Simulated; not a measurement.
# Ti3O4: the cost of one run

Method: DFT PBE, scalar-relativistic, plane waves, PAW.

**1. The starting structure**

The structure is orthorhombic, space group Cmmm (No. 65). Conventional cell: a = 5.840 Å, b = 8.143 Å, c = 3.014 Å, α = 90.00°, β = 90.00°, γ = 90.00°. Ti (site symmetry mmm) has 6 O at 2.04 to 2.09 Å in its first shell of neighbours. Ti (site symmetry 2/m) is surrounded by 6 O at 2.04 to 2.10 Å. O (site symmetry 2mm) has 4 Ti at 2.04 Å in its first shell of neighbours. O (site symmetry m2m) is surrounded by 5 Ti at 2.09 to 2.10 Å.

As a file:

```cif
data_structure
_symmetry_space_group_name_H-M 'P 1'
_symmetry_Int_Tables_number 1
_cell_length_a 9.6606
_cell_length_b 8.1432
_cell_length_c 9.0425
_cell_angle_alpha 90.000
_cell_angle_beta 90.000
_cell_angle_gamma 114.927
_cell_volume 645.09
loop_
_atom_site_label
_atom_site_type_symbol
_atom_site_fract_x
_atom_site_fract_y
_atom_site_fract_z
_atom_site_occupancy
Ti1 Ti 0.00000 0.00000 0.16667 1
Ti2 Ti 0.00000 0.00000 0.50000 1
Ti3 Ti 0.00000 0.00000 0.83333 1
Ti4 Ti 0.33333 0.66667 0.16667 1
Ti5 Ti 0.33333 0.66667 0.50000 1
Ti6 Ti 0.33333 0.66667 0.83333 1
Ti7 Ti 0.66667 0.33333 0.16667 1
Ti8 Ti 0.66667 0.33333 0.50000 1
Ti9 Ti 0.66667 0.33333 0.83333 1
Ti10 Ti 0.16667 0.83333 0.00000 1
Ti11 Ti 0.16667 0.83333 0.33333 1
Ti12 Ti 0.16667 0.83333 0.66667 1
Ti13 Ti 0.50000 0.50000 0.00000 1
Ti14 Ti 0.50000 0.50000 0.33333 1
Ti15 Ti 0.50000 0.50000 0.66667 1
Ti16 Ti 0.83333 0.16667 0.00000 1
Ti17 Ti 0.83333 0.16667 0.33333 1
Ti18 Ti 0.83333 0.16667 0.66667 1
Ti19 Ti 0.16667 0.33333 0.00000 1
Ti20 Ti 0.16667 0.33333 0.33333 1
Ti21 Ti 0.16667 0.33333 0.66667 1
Ti22 Ti 0.50000 0.00000 0.00000 1
Ti23 Ti 0.50000 0.00000 0.33333 1
Ti24 Ti 0.50000 0.00000 0.66667 1
Ti25 Ti 0.83333 0.66667 0.00000 1
Ti26 Ti 0.83333 0.66667 0.33333 1
Ti27 Ti 0.83333 0.66667 0.66667 1
O1 O 0.17667 0.58833 0.00000 1
O2 O 0.17667 0.58833 0.33333 1
O3 O 0.17667 0.58833 0.66667 1
O4 O 0.51000 0.25500 0.00000 1
O5 O 0.51000 0.25500 0.33333 1
O6 O 0.51000 0.25500 0.66667 1
O7 O 0.84333 0.92167 0.00000 1
O8 O 0.84333 0.92167 0.33333 1
O9 O 0.84333 0.92167 0.66667 1
O10 O 0.00000 0.74287 0.16667 1
O11 O 0.00000 0.74287 0.50000 1
O12 O 0.00000 0.74287 0.83333 1
O13 O 0.33333 0.40953 0.16667 1
O14 O 0.33333 0.40953 0.50000 1
O15 O 0.33333 0.40953 0.83333 1
O16 O 0.66667 0.07620 0.16667 1
O17 O 0.66667 0.07620 0.50000 1
O18 O 0.66667 0.07620 0.83333 1
O19 O 0.15667 0.07833 0.00000 1
O20 O 0.15667 0.07833 0.33333 1
O21 O 0.15667 0.07833 0.66667 1
O22 O 0.49000 0.74500 0.00000 1
O23 O 0.49000 0.74500 0.33333 1
O24 O 0.49000 0.74500 0.66667 1
O25 O 0.82333 0.41167 0.00000 1
O26 O 0.82333 0.41167 0.33333 1
O27 O 0.82333 0.41167 0.66667 1
O28 O 0.00000 0.25713 0.16667 1
O29 O 0.00000 0.25713 0.50000 1
O30 O 0.00000 0.25713 0.83333 1
O31 O 0.33333 0.92380 0.16667 1
O32 O 0.33333 0.92380 0.50000 1
O33 O 0.33333 0.92380 0.83333 1
O34 O 0.66667 0.59047 0.16667 1
O35 O 0.66667 0.59047 0.50000 1
O36 O 0.66667 0.59047 0.83333 1
```

The runs take a perfect supercell of 63 atoms; the defect goes to fractional position (0.667, 0.833, 0.167).

**2. The perfect supercell**

Input file input.yaml:

```yaml
crystal:
  lattice:
    - [8.760714, -4.07158, 0.0]
    - [0.0, 8.14316, 0.0]
    - [0.0, 0.0, 9.042521]
  atoms:
    - { symbol: Ti, position: [0.0, 0.0, 0.166667] }
    - { symbol: Ti, position: [0.0, 0.0, 0.5] }
    - { symbol: Ti, position: [0.0, 0.0, 0.833333] }
    - { symbol: Ti, position: [0.333333, 0.666667, 0.166667] }
    - { symbol: Ti, position: [0.333333, 0.666667, 0.5] }
    - { symbol: Ti, position: [0.333333, 0.666667, 0.833333] }
    - { symbol: Ti, position: [0.666667, 0.333333, 0.166667] }
    - { symbol: Ti, position: [0.666667, 0.333333, 0.5] }
    - { symbol: Ti, position: [0.666667, 0.333333, 0.833333] }
    - { symbol: Ti, position: [0.166667, 0.833333, 0.0] }
    - { symbol: Ti, position: [0.166667, 0.833333, 0.333333] }
    - { symbol: Ti, position: [0.166667, 0.833333, 0.666667] }
    - { symbol: Ti, position: [0.5, 0.5, 0.0] }
    - { symbol: Ti, position: [0.5, 0.5, 0.333333] }
    - { symbol: Ti, position: [0.5, 0.5, 0.666667] }
    - { symbol: Ti, position: [0.833333, 0.166667, 0.0] }
    - { symbol: Ti, position: [0.833333, 0.166667, 0.333333] }
    - { symbol: Ti, position: [0.833333, 0.166667, 0.666667] }
    - { symbol: Ti, position: [0.166667, 0.333333, 0.0] }
    - { symbol: Ti, position: [0.166667, 0.333333, 0.333333] }
    - { symbol: Ti, position: [0.166667, 0.333333, 0.666667] }
    - { symbol: Ti, position: [0.5, 0.0, 0.0] }
    - { symbol: Ti, position: [0.5, 0.0, 0.333333] }
    - { symbol: Ti, position: [0.5, 0.0, 0.666667] }
    - { symbol: Ti, position: [0.833333, 0.666667, 0.0] }
    - { symbol: Ti, position: [0.833333, 0.666667, 0.333333] }
    - { symbol: Ti, position: [0.833333, 0.666667, 0.666667] }
    - { symbol: O, position: [0.176667, 0.588334, 0.0] }
    - { symbol: O, position: [0.176667, 0.588334, 0.333333] }
    - { symbol: O, position: [0.176667, 0.588334, 0.666667] }
    - { symbol: O, position: [0.510001, 0.255, 0.0] }
    - { symbol: O, position: [0.510001, 0.255, 0.333333] }
    - { symbol: O, position: [0.510001, 0.255, 0.666667] }
    - { symbol: O, position: [0.843334, 0.921667, 0.0] }
    - { symbol: O, position: [0.843334, 0.921667, 0.333333] }
    - { symbol: O, position: [0.843334, 0.921667, 0.666667] }
    - { symbol: O, position: [0.0, 0.742866, 0.166667] }
    - { symbol: O, position: [0.0, 0.742866, 0.5] }
    - { symbol: O, position: [0.0, 0.742866, 0.833333] }
    - { symbol: O, position: [0.333333, 0.409533, 0.166667] }
    - { symbol: O, position: [0.333333, 0.409533, 0.5] }
    - { symbol: O, position: [0.333333, 0.409533, 0.833333] }
    - { symbol: O, position: [0.666667, 0.076199, 0.166667] }
    - { symbol: O, position: [0.666667, 0.076199, 0.5] }
    - { symbol: O, position: [0.666667, 0.076199, 0.833333] }
    - { symbol: O, position: [0.156666, 0.078333, 0.0] }
    - { symbol: O, position: [0.156666, 0.078333, 0.333333] }
    - { symbol: O, position: [0.156666, 0.078333, 0.666667] }
    - { symbol: O, position: [0.489999, 0.745, 0.0] }
    - { symbol: O, position: [0.489999, 0.745, 0.333333] }
    - { symbol: O, position: [0.489999, 0.745, 0.666667] }
    - { symbol: O, position: [0.823333, 0.411666, 0.0] }
    - { symbol: O, position: [0.823333, 0.411666, 0.333333] }
    - { symbol: O, position: [0.823333, 0.411666, 0.666667] }
    - { symbol: O, position: [0.0, 0.257134, 0.166667] }
    - { symbol: O, position: [0.0, 0.257134, 0.5] }
    - { symbol: O, position: [0.0, 0.257134, 0.833333] }
    - { symbol: O, position: [0.333333, 0.923801, 0.166667] }
    - { symbol: O, position: [0.333333, 0.923801, 0.5] }
    - { symbol: O, position: [0.333333, 0.923801, 0.833333] }
    - { symbol: O, position: [0.666667, 0.590467, 0.166667] }
    - { symbol: O, position: [0.666667, 0.590467, 0.5] }
    - { symbol: O, position: [0.666667, 0.590467, 0.833333] }
basis:
  ecutwfc: 420
  fft_grid_basis: typed
kpoints:
  mp_grid: { grid: [2, 2, 1] }
hamiltonian:
  xc: pbe
  pseudopotentials: { kind: paw }
scf:
  occupations: { method: gaussian, width: 0.05 }
output:
  forces: true
  stress: false
  eigenvalues: true
  bader: false
  write_density: true
  volumetric_format: npy
```

Launch:

```console
> dft run input.yaml --threads 8 --pin off --max-ram 16384MiB --backend cpu --events-out ev --progress --plain --runs-dir out
```

Q: Estimate wall time and peak memory on 8 threads of Arm Neoverse V1, shared host.

About 9.6 s, with a peak of 3.2 GiB.
